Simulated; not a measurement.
# TaNbW (Fmm2): further runs

One crystal, TaNbW, is run at these levels: r2SCAN, PBEsol; tasks: single point, equation of state, band structure.

All numbers are computed with an electronic-structure code; they aren't measurements. Logs are shortened: lines on timing, memory, paths and dates and some standing lists are left out, and cuts for length are marked.

**1. Starting point**

It takes space group Fmm2 (No. 42, orthorhombic). Conventional cell: a = 3.232 Å, b = 4.674 Å, c = 13.761 Å, α = 90.00°, β = 90.00°, γ = 90.00°. W (site symmetry mm2) is surrounded by 2 Ta at 2.75 Å and 2 Nb at 2.78 Å and 4 W at 2.84 Å. Ta (site symmetry mm2) is surrounded by 2 W at 2.75 Å and 4 Ta at 2.84 Å and 2 Nb at 2.89 Å. Around Nb (site symmetry mm2) lie 2 W at 2.78 Å and 4 Nb at 2.84 Å and 2 Ta at 2.89 Å.

The cell comes from a database or a generator and needn't be the stable form of this composition.

**2. Single point, r2SCAN, 16.28 Å³/atom (volume scaled by 0.94)**

input.yaml reads:

```yaml
crystal:
  lattice:
    - [0.0, 2.289414097, 6.7402814164]
    - [1.5828366482, 0.0, 6.7402814164]
    - [1.5828366482, 2.289414097, 0.0]
  atoms:
    - { symbol: W, position: [0.33238579, 0.33238579, 0.66761421] }
    - { symbol: Ta, position: [0.67105515, 0.67105515, 0.32894485] }
    - { symbol: Nb, position: [0.99656206, 0.99656206, 0.00343794] }
hamiltonian:
  xc: r2scan
  pseudopotentials: { kind: paw }
kpoints:
  mp_grid: { grid: [10, 10, 10] }
scf:
  occupations: { method: fermi_dirac, width: 0.05 }
output:
  forces: true
  stress: true
  eigenvalues: true
```

Potentials or basis: built-in PAW.

On the command line:

```bash
dft run input.yaml --threads 2 --pin off --max-ram 5632MiB --backend cpu --events-out ev --progress --plain --runs-dir out
```

Output:

```text
Warning: RAYON_NUM_THREADS=2 ignored (pool sized by the plan → 2); use --threads N
basis.fft_grid_basis auto: the FFT boxes are laid along the combinations [[1, -1, 0], [0, 1, 0], [0, 0, 1]] of the cell's own vectors, 2.783, 6.924 and 2.783 Å long. The dense box has 24×54×24 points. Along the cell's own vectors, as sized, it would have 54×54×24, 2.25 times as many. basis.fft_grid_basis: typed keeps the cell's own vectors: state it where this run's energies or levels are differenced outside the engine with another run's, or held beside a run that keeps those vectors.
Engine: dft, aarch64-unknown-linux-gnu
Pseudopotentials: kind: paw
Pseudopotential: W, paw, valence charge 14, recommended cutoff 500 eV (meta_gga), W.paw
Pseudopotential: Ta, paw, valence charge 13, recommended cutoff 500 eV (meta_gga), Ta.paw
Pseudopotential: Nb, paw, valence charge 13, recommended cutoff 500 eV (meta_gga), Nb.paw
Functional definition: r2SCAN
  parameter k0 = 0.174
  parameter k1 = 0.065
  parameter a1 = 4.9479
  exchange = r2scan_x(k0 = k0, k1 = k1, a1 = a1)
  correlation = r2scan_c
Crystal: 3 atoms, lattice volume = 48.850 Å³
Basis set: ecut = 500 eV, 1217 PW (Γ), FFT grids on a1−a2, a2, a3, exchange–correlation on 96×216×96 points (64 copies of the dense FFT grid, shifted against one another)
Bands: 24, of which v1, the nominal top of the filled ones, is band 20 counted from 1 (19 counted from 0)
Symmetry: 4 space group operations
Space group: Fmm2 (ITA 42), of the structure as read, at distance tolerance 3.7e-5 Å
k-points: 171 of 1000 (time reversal used)
Non-local potential: W, projectors of the file, l = 0: 3, l = 1: 2, l = 2: 2, l = 3: 1
Non-local potential: Ta, projectors of the file, l = 0: 3, l = 1: 2, l = 2: 2, l = 3: 1
Non-local potential: Nb, projectors of the file, l = 0: 3, l = 1: 2, l = 2: 2, l = 3: 1
PAW form: soft (Blöchl's): semilocal exchange-correlation on the pseudo side does not see the compensation charge
PAW frozen core: W, regenerated for the run's functional (the file was generated under x = pbe(κ = 0.804, μ = 0.2195149727645171), c = pbe(β = 0.06672455060314922))
PAW frozen core: Ta, regenerated for the run's functional (the file was generated under x = pbe(κ = 0.804, μ = 0.2195149727645171), c = pbe(β = 0.06672455060314922))
PAW frozen core: Nb, regenerated for the run's functional (the file was generated under x = pbe(κ = 0.804, μ = 0.2195149727645171), c = pbe(β = 0.06672455060314922))
PAW one-centre angular grid: W, 590 points (default); XC on 160 Gauss nodes
PAW one-centre angular grid: Ta, 590 points (default); XC on 160 Gauss nodes
PAW one-centre angular grid: Nb, 590 points (default); XC on 160 Gauss nodes
Initial density: superposition of atomic densities (neutral atoms: chi_scale 0, normalization atom), corrected by the library's trained network
Initial wavefunctions: pseudopotential atomic-orbital guess
Functional: x = r2scan, c = r2scan; τ floored in thin density (d = 2e-4 eV/Å³)
SCF iter   1: F=—  HF=-24905.182943 eV  |F-HF|=—  |Δ(HF+E_count)|=         —  Δρ=1.27e-2  dr2=2.70e-1  dr2_τ=9.76e-2  ethr=1.77e-3  ⟨swp⟩=5.2  Hψ=17997  notcnv=0
preconditioner: auto → Kerker (q_TF=auto, 2.639 Å⁻¹)  [metal: Δε(μ)=0.010 eV  Ē_g=4.895 eV  σ=0.050 eV  W_gap=0.05  n_scr=12 (ndim 8)  ℏωp=21.3 eV  f_vac=0.000  D(μ)=3.40/eV (n_scr^D=40)]
SCF iter   2: F=—  HF=-24905.202204 eV  |F-HF|=—  |Δ(HF+E_count)|=   1.93e-2  Δρ=3.97e-3  dr2=6.05e-3  dr2_τ=5.94e-3  ethr=6.75e-4  ⟨swp⟩=2.0  Hψ=6067  notcnv=0  defer=5
SCF iter   3: F=—  HF=-24905.204565 eV  |F-HF|=—  |Δ(HF+E_count)|=   2.36e-3  Δρ=2.18e-3  dr2=1.42e-3  dr2_τ=1.95e-4  ethr=1.51e-5  ⟨swp⟩=2.0  Hψ=4852  notcnv=0  defer=5
SCF iter   4: F=—  HF=-24905.205040 eV  |F-HF|=—  |Δ(HF+E_count)|=   4.75e-4  Δρ=3.76e-4  dr2=1.54e-4  dr2_τ=2.29e-5  ethr=3.55e-6  ⟨swp⟩=2.0  Hψ=5398  notcnv=0  defer=5
SCF iter   5: F=—  HF=-24905.205044 eV  |F-HF|=—  |Δ(HF+E_count)|=   3.70e-6  Δρ=1.42e-4  dr2=7.82e-6  dr2_τ=3.00e-7  ethr=3.86e-7  ⟨swp⟩=1.8  Hψ=4531  notcnv=0  defer=5
SCF iter   6: F=—  HF=-24905.205044 eV  |F-HF|=—  |Δ(HF+E_count)|=   9.25e-8  Δρ=4.38e-5  dr2=3.75e-6  dr2_τ=2.45e-7  ethr=1.96e-8  ⟨swp⟩=2.1  Hψ=6415  notcnv=0  defer=5
SCF iter   7: F=—  HF=-24905.205044 eV  |F-HF|=—  |Δ(HF+E_count)|=   2.73e-7  Δρ=8.87e-6  dr2=1.51e-7  dr2_τ=1.25e-9  ethr=9.37e-9  ⟨swp⟩=1.6  Hψ=4274  notcnv=0  defer=5
SCF iter   8: F=-24905.205044 eV  HF=-24905.205044 eV  |F-HF|=1.12e-8  |Δ(HF+E_count)|=   6.26e-9  Δρ=2.67e-6  dr2=1.30e-8  dr2_τ=5.03e-10  ethr=2.50e-10  ⟨swp⟩=4.7  Hψ=13107  notcnv=0
SCF 1 converged in 8 iterations: F = -24905.205044 eV  dr2 = 1.30e-8
SCF converged after 8 iterations
Free energy (F): -24905.205044 eV
Harris-Foulkes:  -24905.205044 eV  (|F-HF|=1.12e-8)
Internal energy: -24905.178099 eV  (E = F + TS)
E sigma→0 (E₀):  -24905.191572 eV
Entropy (-TS):   -0.026944 eV (-8.981 meV/atom)
Fermi energy:    20.559452 eV
--- Per-component energies (eV) ---
  E_band       = -241.622650
  E_kinetic    = 1219.850695
  E_local      = -1770.901646  (includes V_loc(G=0)·N_el)
  E_nonlocal   = 137.706521
  E_hartree    = 609.074082
  E_xc         = -625.915414
  E_vxc        = -723.023934  (∫ρ·V_xc dr)
  E_paw        = -20107.503663  (= ΣΔE_a)
  E_vpaw       = -363.315853  (= ΣTr[D̂ρ^β])
  E_aug_tail   = 0.000038  (compensation charges beyond the density's cutoff)
  E_vtau       = 39.913977  (kinetic-family band-sum trace: ∫τ·v_τ [+ j·A + Jᵃ·Aᵃ] dr)
  E_ewald      = -4365.952052
  E_core_change = -1.536660  (= ΣΔE_core)
  E_smearing   = -0.026944  (= −TS)
  E_closure    = 0.000000  (closes the sum)
  Σ components = -24905.205044   (vs F -24905.205044, Δ=0.00e0)
--- Forces (eV/Å), atoms counted from 1 ---
  atom   1  W      0.00000000     0.00000000     0.22314968
  atom   2  Ta     0.00000000     0.00000000    -0.36961883
  atom   3  Nb     0.00000000     0.00000000     0.14654747
  max |Σ_I F_I| component: 7.83e-5 eV/Å
--- Stress (GPa, compression-positive) ---
       15.087961       0.000000       0.000000
        0.000000      13.250455       0.000000
        0.000000       0.000000      13.891397
  P = ⅓ Tr σ = 14.0766 GPa (140.766 kbar)
--- Band table (eV; the first three rows and the last of 171) ---
  k-point 0: bands = ["-54.5118", "-48.0824", "-35.2907", "-18.2802", "-17.8206", "-17.6058", "-14.1345", "-13.5402", "-13.3052", "-10.6687", "-10.0664", "-9.8060", "12.1801", "15.1017", "16.2772", "18.4578", "19.4449", "20.2227", "20.5309", "20.5758", "20.9676", "21.1308", "23.4919", "23.8897"]
  k-point 1: bands = ["-54.5056", "-48.0735", "-35.2726", "-18.2680", "-17.8767", "-17.6478", "-14.1159", "-13.6135", "-13.3587", "-10.6561", "-10.1528", "-9.8665", "12.5660", "15.4517", "16.6076", "18.4576", "19.4153", "19.7940", "20.2367", "20.5261", "20.7219", "21.3094", "23.2870", "23.6208"]
  k-point 2: bands = ["-54.4895", "-48.0502", "-35.2246", "-18.2362", "-18.0723", "-17.7026", "-14.0714", "-13.8744", "-13.4199", "-10.6217", "-10.4565", "-9.9352", "13.6006", "16.1972", "17.2391", "18.3353", "19.0247", "19.3532", "19.8471", "20.0929", "20.3242", "22.2517", "23.2201", "23.3732"]
  k-point 170: bands = ["-54.5118", "-48.0824", "-35.2907", "-18.2861", "-17.8207", "-17.6058", "-14.1112", "-13.5395", "-13.3052", "-10.6925", "-10.0674", "-9.8060", "12.9071", "14.2232", "15.8383", "18.2623", "20.1848", "20.2835", "20.5295", "20.6075", "21.3307", "22.6764", "22.7127", "22.9108"]
```

It took 22 s on 2 threads of Arm Neoverse V1, shared host; peak memory 0.66 GiB.

What came out:

| Property | Result |
| --- | --- |
| Free energy | -24905.2050 eV |
| Pressure | 14.1 GPa |
| Largest force | 0.370 eV/Å |
| Band gap on the k mesh | none (metal or under the smearing width) |

Caveat: the PAW data sets come from PBE, with cores solved anew for the run's functional, which leaves a small shift of forces and pressure.

**3. Single point, r2SCAN, 16.63 Å³/atom (volume scaled by 0.96)**

Changes to input.yaml since step 2:

```diff
@@ -2,5 +2,5 @@
   lattice:
-    - [0.0, 2.289414097, 6.7402814164]
-    - [1.5828366482, 0.0, 6.7402814164]
-    - [1.5828366482, 2.289414097, 0.0]
+    - [0.0, 2.3055372627, 6.7877497508]
+    - [1.5939837524, 0.0, 6.7877497508]
+    - [1.5939837524, 2.3055372627, 0.0]
   atoms:
@@ -20 +20,5 @@
   eigenvalues: true
+  write_density: true
+  write_potential: true
+  elf: true
+  volumetric_format: npy
```

Potentials or basis: built-in PAW.

On the command line:

```bash
dft run input.yaml --threads 2 --pin off --max-ram 5632MiB --backend cpu --events-out ev --progress --plain --runs-dir out
```

It took 30 s on 2 threads of Arm Neoverse V1, shared host; peak memory 0.68 GiB.

Results (log left out):

| Property | Result |
| --- | --- |
| Free energy | -24905.2778 eV |
| Pressure | 8.4 GPa |
| Largest force | 0.275 eV/Å |
| Band gap on the k mesh | none (metal or under the smearing width) |

Caveat: the PAW data sets come from PBE, with cores solved anew for the run's functional, which leaves a small shift of forces and pressure.

**4. Single point, r2SCAN, 16.98 Å³/atom (volume scaled by 0.98)**

Changes to input.yaml since step 3:

```diff
@@ -2,5 +2,5 @@
   lattice:
-    - [0.0, 2.3055372627, 6.7877497508]
-    - [1.5939837524, 0.0, 6.7877497508]
-    - [1.5939837524, 2.3055372627, 0.0]
+    - [0.0, 2.3214380221, 6.8345632974]
+    - [1.6049770912, 0.0, 6.8345632974]
+    - [1.6049770912, 2.3214380221, 0.0]
   atoms:
```

On the command line:

```bash
dft run input.yaml --threads 2 --pin off --max-ram 5632MiB --backend cpu --events-out ev --progress --plain --runs-dir out
```

Wall time 30 s (2 threads of Arm Neoverse V1, shared host); peak memory 0.69 GiB.

Results (log left out):

```
Free energy            : -24905.3157 eV
Pressure               : 3.3 GPa
Largest force          : 0.186 eV/Å
Band gap on the k mesh : none (metal or under the smearing width)
```

Caveat: the PAW data sets come from PBE, with cores solved anew for the run's functional, which leaves a small shift of forces and pressure.

(Part 1 of 2 ends here.)
